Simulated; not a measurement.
# CoIr (P-6m2): further runs

Runs on CoIr. Level: PBEsol. Tasks: single point.

All numbers are computed with an electronic-structure code; they aren't measurements. Logs are shortened: lines on timing, memory, paths and dates and some standing lists are left out, and cuts for length are marked.

**1. The structure**

Symmetry: P-6m2, No. 187, hexagonal system. Conventional cell: a = 2.675 Å, b = 2.675 Å, c = 4.103 Å, α = 90.00°, β = 90.00°, γ = 120.00°. Ir (site symmetry -6m2) has 6 Co at 2.57 Å and 6 Ir at 2.67 Å as nearest neighbours. Co (site symmetry -6m2) is surrounded by 6 Ir at 2.57 Å and 6 Co at 2.67 Å.

The cell comes from a database or a generator and needn't be the stable form of this composition.

**2. Single point, PBEsol, collinear spin, ferromagnetic start, 11.95 Å³/atom (volume scaled by 0.94)**

input.yaml reads:

```yaml
crystal:
  lattice:
    - [2.620040032, 0.0, 0.0]
    - [-1.3100200161, 2.2690212267, 0.0]
    - [0.0, 0.0, 4.0187725823]
  atoms:
    - { symbol: Ir, position: [0.6666666667, 0.3333333333, 0.5], spin: 0.6 }
    - { symbol: Co, position: [0.0, 0.0, 0.0], spin: 2.0 }
kpoints:
  mp_grid: { grid: [11, 11, 7] }
scf:
  occupations: { method: fermi_dirac, width: 0.05 }
hamiltonian:
  xc: pbesol
  pseudopotentials: { kind: all_electron, lapw: { basis_error: 0.0005 } }
magnetization:
  spin_polarized: true
output:
  forces: true
  stress: true
  eigenvalues: true
```

Potentials or basis: all-electron LAPW, scalar-relativistic.

The run is started by

```console
dft run input.yaml --threads 2 --pin off --max-ram 6144MiB --backend cpu --events-out ev --progress --plain --runs-dir out
```

The log of the run:

```text
Warning: RAYON_NUM_THREADS=2 ignored (pool sized by the plan → 2); use --threads N
LAPW: plane waves up to 9.513 Å⁻¹, error target 5.0e-4 eV per atom; small_component_spin mean_spin; Co in spheres of 1.224 Å, 17 of its electrons in bands, Dirac shells []; Ir in spheres of 1.291 Å, 47 of its electrons in bands, Dirac shells [] (how accurate: hamiltonian.pseudopotentials.lapw.basis_error, Limitations)
Engine: dft, aarch64-unknown-linux-gnu
Pseudopotentials: kind: all_electron
Pseudopotential: Ir, LAPW, valence charge 47, lapw/all_electron/scalar/gaussian/Ir, Koelling and Harmon's equation, gaussian nucleus
Pseudopotential: Co, LAPW, valence charge 17, lapw/all_electron/scalar/gaussian/Co, Koelling and Harmon's equation, gaussian nucleus
Functional definition: PBEsol
  exchange = pbesol_x
  correlation = pbesol_c
Crystal: 2 atoms, lattice volume = 23.891 Å³
Basis set: ecut = 344.76876895171625 eV, 313 PW (Γ), exchange–correlation at level 2
Bands: 40, of which v1, the nominal top of the filled ones, is band 32 counted from 1 (31 counted from 0)
Symmetry: 12 space group operations
Space group: P-6m2 (ITA 187), of the structure as read, at distance tolerance 2.9e-5 Å
Magnetic group: BNS 187.209 (UNI 1439), of the structure as read, at distance tolerance 2.9e-5 Å
k-points: 64 of 847 (time reversal used)
Non-local potential: Ir, projectors of the file, none
Non-local potential: Co, projectors of the file, none
Initial density: superposition of atomic densities (chi_scale 0.1, normalization cell)
Starting moments: Σ|m| = 2.6 μB on 2 of 2 sites
Initial wavefunctions: plane waves of lowest kinetic energy (no species holds an atomic orbital)
Functional: x = pbesol(κ = 0.804, μ = 0.12345679012345678), c = pbesol(β = 0.046)
iter 1 solved again at ethr=7.34e-4 eV; its pass at ethr=1.00e-1 eV (dr2=4.69e-1 eV) is discarded
SCF iter   1: F=—  HF=-522773.982170 eV  |F-HF|=—  |Δ(HF+E_count)|=         —  Δρ=3.33e-2 (↑2.85e-2 ↓3.33e-2)  dr2=4.69e-1  dr2_m=1.57e-1  M=1.465 μB ∫|m|=1.506 μB  β_m=0.30  ethr=7.34e-4  ⟨swp⟩=2.4  Hψ=31877  notcnv=0
Mixer restart at iter 1: flushing history
preconditioner: auto → Kerker (q_TF=auto, 3.215 Å⁻¹)  [metal: Δε(μ)=0.008 eV  Ē_g=13.203 eV  σ=0.050 eV  W_gap=0.04  n_scr=22 (ndim 8)  ℏωp=32.2 eV  f_vac=0.000  D(μ)=2.60/eV (n_scr^D=34)]
spin=Collinear: Kerker preconditioning applied to the charge; magnetization (m = ρ↑ − ρ↓) channel mixes plain (no charge-response kernel on spin).
SCF iter   2: F=—  HF=-522774.018429 eV  |F-HF|=—  |Δ(HF+E_count)|=   3.63e-2  Δρ=2.24e-2 (↑1.98e-2 ↓2.24e-2)  dr2=1.72e-1  dr2_m=7.80e-2  M=1.457 μB ∫|m|=1.510 μB  β_m=0.53  ethr=7.34e-4  ⟨swp⟩=2.0  Hψ=15100  notcnv=0
SCF iter   3: F=—  HF=-522774.083929 eV  |F-HF|=—  |Δ(HF+E_count)|=   6.55e-2  Δρ=1.32e-2 (↑8.37e-3 ↓1.32e-2)  dr2=1.52e-1  dr2_m=1.33e-2  M=1.308 μB ∫|m|=1.391 μB  β_m=0.50  ethr=2.69e-4  ⟨swp⟩=2.0  Hψ=15489  notcnv=0
iter 4 solved again at ethr=5.28e-6 eV; its pass at ethr=2.37e-4 eV (dr2=3.38e-3 eV) is discarded
SCF iter   4: F=—  HF=-522774.054023 eV  |F-HF|=—  |Δ(HF+E_count)|=   2.99e-2  Δρ=2.12e-3 (↑2.12e-3 ↓2.00e-3)  dr2=3.38e-3  dr2_m=1.22e-4  M=1.304 μB ∫|m|=1.404 μB  β_m=0.49  ethr=5.28e-6  ⟨swp⟩=2.0  Hψ=24775  notcnv=0
SCF iter   5: F=—  HF=-522774.051893 eV  |F-HF|=—  |Δ(HF+E_count)|=         —  Δρ=1.55e-3 (↑1.47e-3 ↓1.55e-3)  dr2=5.42e-3  dr2_m=4.66e-5  M=1.280 μB ∫|m|=1.382 μB  β_m=0.58  ethr=5.28e-6  ⟨swp⟩=2.0  Hψ=14553  notcnv=0
the basis was enlarged: its passes take 1.3 MiB over the memory plan, 2 of 2 planned eigensolver slots
SCF iter   6: F=—  HF=-522774.051641 eV  |F-HF|=—  |Δ(HF+E_count)|=   2.52e-4  Δρ=1.13e-3 (↑1.13e-3 ↓1.05e-3)  dr2=3.42e-3  dr2_m=1.20e-5  M=1.276 μB ∫|m|=1.376 μB  β_m=0.73  ethr=5.28e-6  ⟨swp⟩=2.0  Hψ=14556  notcnv=0
SCF iter   7: F=—  HF=-522774.051162 eV  |F-HF|=—  |Δ(HF+E_count)|=   4.79e-4  Δρ=3.96e-4 (↑3.96e-4 ↓1.86e-4)  dr2=2.16e-4  dr2_m=6.49e-6  M=1.286 μB ∫|m|=1.384 μB  β_m=0.86  ethr=5.28e-6  ⟨swp⟩=2.0  Hψ=14160  notcnv=0
SCF iter   8: F=—  HF=-522774.051135 eV  |F-HF|=—  |Δ(HF+E_count)|=   2.64e-5  Δρ=8.36e-5 (↑5.49e-5 ↓8.36e-5)  dr2=2.59e-6  dr2_m=5.10e-7  M=1.294 μB ∫|m|=1.393 μB  β_m=0.92  ethr=3.37e-7  ⟨swp⟩=2.0  Hψ=14554  notcnv=0
SCF iter   9: F=—  HF=-522774.051136 eV  |F-HF|=—  |Δ(HF+E_count)|=   8.39e-7  Δρ=2.28e-5 (↑1.96e-5 ↓2.28e-5)  dr2=3.82e-7  dr2_m=2.82e-8  M=1.296 μB ∫|m|=1.395 μB  β_m=0.96  ethr=4.05e-9  ⟨swp⟩=2.8  Hψ=15141  notcnv=0
SCF iter  10: F=—  HF=-522774.051136 eV  |F-HF|=—  |Δ(HF+E_count)|=   3.24e-7  Δρ=6.92e-6 (↑6.92e-6 ↓6.20e-6)  dr2=6.10e-8  dr2_m=5.80e-10  M=1.296 μB ∫|m|=1.396 μB  β_m=0.92  ethr=5.97e-10  ⟨swp⟩=2.5  Hψ=14673  notcnv=0
SCF iter  11: F=—  HF=-522774.051136 eV  |F-HF|=—  |Δ(HF+E_count)|=   6.52e-9  Δρ=2.92e-6 (↑2.92e-6 ↓2.73e-6)  dr2=7.69e-9  dr2_m=7.79e-11  M=1.296 μB ∫|m|=1.396 μB  β_m=0.84  ethr=9.53e-11  ⟨swp⟩=2.0  Hψ=14552  notcnv=0
SCF iter  12: F=-522774.051136 eV  HF=-522774.051136 eV  |F-HF|=4.83e-9  |Δ(HF+E_count)|=  5.24e-10  Δρ=1.54e-6 (↑1.39e-6 ↓1.54e-6)  dr2=3.24e-9  dr2_m=3.32e-11  M=1.296 μB ∫|m|=1.396 μB  ethr=1.20e-11  ⟨swp⟩=2.0  Hψ=14552  notcnv=0
SCF 1 converged in 12 iterations: F = -522774.051136 eV  dr2 = 3.24e-9
SCF converged after 12 iterations
Magnetization: 1.2964 μB (32.6482 up, 31.3518 down)
Absolute magnetization: 1.3960 μB (∫|ρ↑−ρ↓|)
Spin contamination: 0.0387 ħ² per cell (⟨S²⟩ above its minimum at these occupations)
Per-site moments (μB) at R_I (Å): [(0.14557633646133894, 1.290758326366992), (1.1891352836311153, 1.224363208473965)]
Free energy (F): -522774.051136 eV
Harris-Foulkes:  -522774.051136 eV  (|F-HF|=4.83e-9)
Internal energy: -522774.029621 eV  (E = F + TS)
E sigma→0 (E₀):  -522774.040379 eV
Entropy (-TS):   -0.021516 eV (-10.758 meV/atom)
Fermi energy:    27.702308 eV
--- Per-component energies (eV) ---
  E_band       = -5913.814907
  E_kinetic    = 587071.472152
  E_xc         = -10929.973187
  E_electrostatic = -1098915.528586  (all electrons and nuclei)
  E_smearing   = -0.021516  (= −TS)
  E_closure    = -0.000000  (closes the sum)
  E_atoms      = -522754.976626  (free atoms, spherical and without spin; not in F)
  Σ components = -522774.051136   (vs F -522774.051136, Δ=0.00e0)
  Basis errors (estimates in eV, not in F): energy 1.3e-4 per atom: plane waves 1.0e-4 (5.4e-5 summed), levels above the bands 2.9e-145, relativity 1.1e-8, radial functions 2.4e-5, core shells 1.9e-8; eigenvalues (radial functions only) 1.4e-6; not estimated: angular momenta, meshes, grids; target (lapw.basis_error) 5.0e-4; muffin-tin radii Co 1.224 Å, Ir 1.291 Å
--- Forces (eV/Å), atoms counted from 1 ---
  atom   1  Ir     0.00000000     0.00000000     0.00000000
  atom   2  Co    -0.00000000    -0.00000000     0.00000000
  max |Σ_I F_I| component: 1.85e-17 eV/Å
--- Stress (GPa, compression-positive) ---
       11.202608       0.000000       0.000000
        0.000000      11.202608       0.000000
        0.000000       0.000000      13.906317
  P = ⅓ Tr σ = 12.1038 GPa (121.038 kbar)
--- Band table (eV; the first three rows and the last of 128) ---
  k-point 0 ↑: bands = ["-462.9210", "-462.9210", "-462.9050", "-257.6760", "-257.6760", "-257.6657", "-257.6541", "-257.6541", "-67.8893", "-65.2914", "-31.3957", "-31.1903", "-31.1903", "-29.5786", "-29.5630", "-29.5512", "-29.5465", "-29.5465", "-29.5429", "-29.5429", "-22.1203", "-21.7551", "-21.7551", "16.8464", "20.3864", "23.8722", "23.8722", "24.9804", "25.3713", "25.3713", "25.4133", "25.4133", "27.7117", "27.8187", "27.8187", "36.1114", "42.5590", "48.1050", "49.2770", "49.2770"]
  k-point 1 ↑: bands = ["-462.9210", "-462.9210", "-462.9050", "-257.6760", "-257.6760", "-257.6657", "-257.6541", "-257.6541", "-67.8891", "-65.2916", "-31.3942", "-31.1902", "-31.1902", "-29.5786", "-29.5630", "-29.5512", "-29.5465", "-29.5465", "-29.5429", "-29.5429", "-22.1243", "-21.7552", "-21.7552", "17.0461", "20.4593", "23.7890", "23.7890", "24.8886", "25.2073", "25.2073", "25.6803", "25.6803", "26.8747", "27.8281", "27.8281", "37.1813", "42.4637", "47.1229", "49.1177", "49.1177"]
  k-point 2 ↑: bands = ["-462.9210", "-462.9210", "-462.9050", "-257.6760", "-257.6760", "-257.6657", "-257.6541", "-257.6541", "-67.8888", "-65.2921", "-31.3906", "-31.1902", "-31.1902", "-29.5785", "-29.5630", "-29.5512", "-29.5464", "-29.5464", "-29.5430", "-29.5430", "-22.1332", "-21.7554", "-21.7554", "17.5622", "20.6556", "23.6522", "23.6522", "24.5844", "24.9797", "24.9797", "25.3416", "26.1426", "26.1426", "27.7942", "27.7942", "39.3863", "42.3214", "46.1691", "48.4421", "48.4421"]
  k-point 63 ↓: bands = ["-462.9107", "-462.9107", "-462.8914", "-257.6640", "-257.6640", "-257.6489", "-257.6409", "-257.6409", "-66.4412", "-65.1205", "-30.0674", "-29.8811", "-29.8502", "-29.5581", "-29.5497", "-29.5254", "-29.5244", "-29.5241", "-29.5225", "-29.5215", "-22.3367", "-22.1710", "-21.8682", "21.7343", "22.5052", "22.8497", "23.4482", "23.9251", "25.6441", "26.4221", "27.0055", "28.2135", "28.4944", "32.5290", "34.9144", "35.7818", "36.3988", "38.4822", "39.5634", "47.0610"]
```

Wall time 62 s (2 threads of Arm Neoverse V2, shared host); peak memory 0.65 GiB.

What came out:

* Free energy: -522774.0511 eV
* Pressure: 12.1 GPa
* Band gap on the k mesh: none (metal or under the smearing width)
* Net moment: 1.30 μB per cell
* Absolute moment: 1.40 μB per cell
* Site moments: Ir +0.15; Co +1.19 μB

**3. Single point, PBEsol, collinear spin, ferromagnetic start, 12.20 Å³/atom (volume scaled by 0.96)**

Edit input.yaml of step 2 so:

```diff
@@ -2,5 +2,5 @@
   lattice:
-    - [2.620040032, 0.0, 0.0]
-    - [-1.3100200161, 2.2690212267, 0.0]
-    - [0.0, 0.0, 4.0187725823]
+    - [2.6384916261, 0.0, 0.0]
+    - [-1.3192458131, 2.2850007759, 0.0]
+    - [0.0, 0.0, 4.0470747302]
   atoms:
```

Potentials or basis: all-electron LAPW, scalar-relativistic.

The run is started by

```console
dft run input.yaml --threads 2 --pin off --max-ram 6144MiB --backend cpu --events-out ev --progress --plain --runs-dir out
```

Run time: 60 s. Hardware: 2 threads of Arm Neoverse V2, shared host; peak memory 0.65 GiB.

It converged, with:

```
Free energy            : -522774.0784 eV
Pressure               : 5.3 GPa
Band gap on the k mesh : none (metal or under the smearing width)
Net moment             : 1.43 μB per cell
Absolute moment        : 1.54 μB per cell
Site moments           : Ir +0.17; Co +1.31 μB
```

**4. Single point, PBEsol, collinear spin, ferromagnetic start, 12.45 Å³/atom (volume scaled by 0.98)**

Edit input.yaml of step 3 so:

```diff
@@ -2,5 +2,5 @@
   lattice:
-    - [2.6384916261, 0.0, 0.0]
-    - [-1.3192458131, 2.2850007759, 0.0]
-    - [0.0, 0.0, 4.0470747302]
+    - [2.6566886951, 0.0, 0.0]
+    - [-1.3283443476, 2.3007598999, 0.0]
+    - [0.0, 0.0, 4.0749864724]
   atoms:
```

The run is started by

```console
dft run input.yaml --threads 2 --pin off --max-ram 6144MiB --backend cpu --events-out ev --progress --plain --runs-dir out
```

It took 71 s on 2 threads of Arm Neoverse V2, shared host; peak memory 0.65 GiB.

Results (log left out):

- Free energy: -522774.0858 eV
- Pressure: -0.4 GPa
- Band gap on the k mesh: none (metal or under the smearing width)
- Net moment: 1.61 μB per cell
- Absolute moment: 1.73 μB per cell
- Site moments: Ir +0.21; Co +1.45 μB

**5. Single point, PBEsol, collinear spin, ferromagnetic start, 12.71 Å³/atom**

Edit input.yaml of step 4 so:

```diff
@@ -2,5 +2,5 @@
   lattice:
-    - [2.6566886951, 0.0, 0.0]
-    - [-1.3283443476, 2.3007598999, 0.0]
-    - [0.0, 0.0, 4.0749864724]
+    - [2.6746398389, 0.0, 0.0]
+    - [-1.3373199195, 2.3163060465, 0.0]
+    - [0.0, 0.0, 4.102521]
   atoms:
```

The run is started by

```console
dft run input.yaml --threads 2 --pin off --max-ram 6144MiB --backend cpu --events-out ev --progress --plain --runs-dir out
```

Wall time 57 s (2 threads of Arm Neoverse V2, shared host); peak memory 0.62 GiB.

Results (log left out):

```yaml
Free_energy: -522774.0765 eV
Pressure: -5.4 GPa
Band_gap_on_the_k_mesh: none (metal or under the smearing width)
Net_moment: 1.79 μB per cell
Absolute_moment: 1.91 μB per cell
Site_moments: Ir +0.25; Co +1.58 μB
```

**6. Single point, PBEsol, collinear spin, ferromagnetic start, 12.96 Å³/atom (volume scaled by 1.02)**

Edit input.yaml of step 5 so:

```diff
@@ -2,5 +2,5 @@
   lattice:
-    - [2.6746398389, 0.0, 0.0]
-    - [-1.3373199195, 2.3163060465, 0.0]
-    - [0.0, 0.0, 4.102521]
+    - [2.6923532017, 0.0, 0.0]
+    - [-1.3461766009, 2.3316462687, 0.0]
+    - [0.0, 0.0, 4.129690805]
   atoms:
```

Potentials or basis: all-electron LAPW, scalar-relativistic.

The run is started by

```console
dft run input.yaml --threads 2 --pin off --max-ram 6144MiB --backend cpu --events-out ev --progress --plain --runs-dir out
```

Wall time 56 s (2 threads of Arm Neoverse V2, shared host); peak memory 0.62 GiB.

Results (log left out):

```
Free energy            : -522774.0518 eV
Pressure               : -10.1 GPa
Band gap on the k mesh : none (metal or under the smearing width)
Net moment             : 1.91 μB per cell
Absolute moment        : 2.04 μB per cell
Site moments           : Ir +0.29; Co +1.67 μB
```

**7. Single point, PBEsol, collinear spin, ferromagnetic start, 13.22 Å³/atom (volume scaled by 1.04)**

Edit input.yaml of step 6 so:

```diff
@@ -2,5 +2,5 @@
   lattice:
-    - [2.6923532017, 0.0, 0.0]
-    - [-1.3461766009, 2.3316462687, 0.0]
-    - [0.0, 0.0, 4.129690805]
+    - [2.7098365046, 0.0, 0.0]
+    - [-1.3549182524, 2.3467872531, 0.0]
+    - [0.0, 0.0, 4.1565077305]
   atoms:
```

The run is started by

```console
dft run input.yaml --threads 2 --pin off --max-ram 6144MiB --backend cpu --events-out ev --progress --plain --runs-dir out
```

Run time: 48 s. Hardware: 2 threads of Arm Neoverse V2, shared host; peak memory 0.6 GiB.

The run converged. Its results:

```yaml
Free_energy: -522774.0131 eV
Pressure: -14.3 GPa
Band_gap_on_the_k_mesh: none (metal or under the smearing width)
Net_moment: 2.01 μB per cell
Absolute_moment: 2.15 μB per cell
Site_moments: Ir +0.32; Co +1.75 μB
```

**8. Single point, PBEsol, collinear spin, ferromagnetic start, 13.47 Å³/atom (volume scaled by 1.06)**

Edit input.yaml of step 7 so:

```diff
@@ -2,5 +2,5 @@
   lattice:
-    - [2.7098365046, 0.0, 0.0]
-    - [-1.3549182524, 2.3467872531, 0.0]
-    - [0.0, 0.0, 4.1565077305]
+    - [2.7270970751, 0.0, 0.0]
+    - [-1.3635485376, 2.3617353457, 0.0]
+    - [0.0, 0.0, 4.1829830159]
   atoms:
```

The run is started by

```console
dft run input.yaml --threads 2 --pin off --max-ram 6144MiB --backend cpu --events-out ev --progress --plain --runs-dir out
```

It took 46 s on 2 threads of Arm Neoverse V2, shared host; peak memory 0.61 GiB.

Results (log left out):

| Quantity | Value |
| --- | --- |
| Free energy | -522773.9617 eV |
| Pressure | -18.0 GPa |
| Band gap on the k mesh | none (metal or under the smearing width) |
| Net moment | 2.11 μB per cell |
| Absolute moment | 2.25 μB per cell |
| Site moments | Ir +0.35; Co +1.81 μB |

**9. The reference run**

An earlier run on the cell as given: functional PBEsol; potentials or basis all-electron LAPW, scalar-relativistic; cutoff 305 eV (chosen from the basis error); basis error allowed 0.001 eV/atom; k mesh 11 × 11 × 7; occupations fermi-dirac, width 0.05 eV; collinear spin, ferromagnetic start; starting moments [0.6, 2.0] μB.

* Pressure: -5.4 GPa
* Band gap on the k mesh: none (metal or under the smearing width)
* Net moment: 1.79 μB per cell
* Absolute moment: 1.91 μB per cell
* Site moments: Ir +0.25; Co +1.58 μB
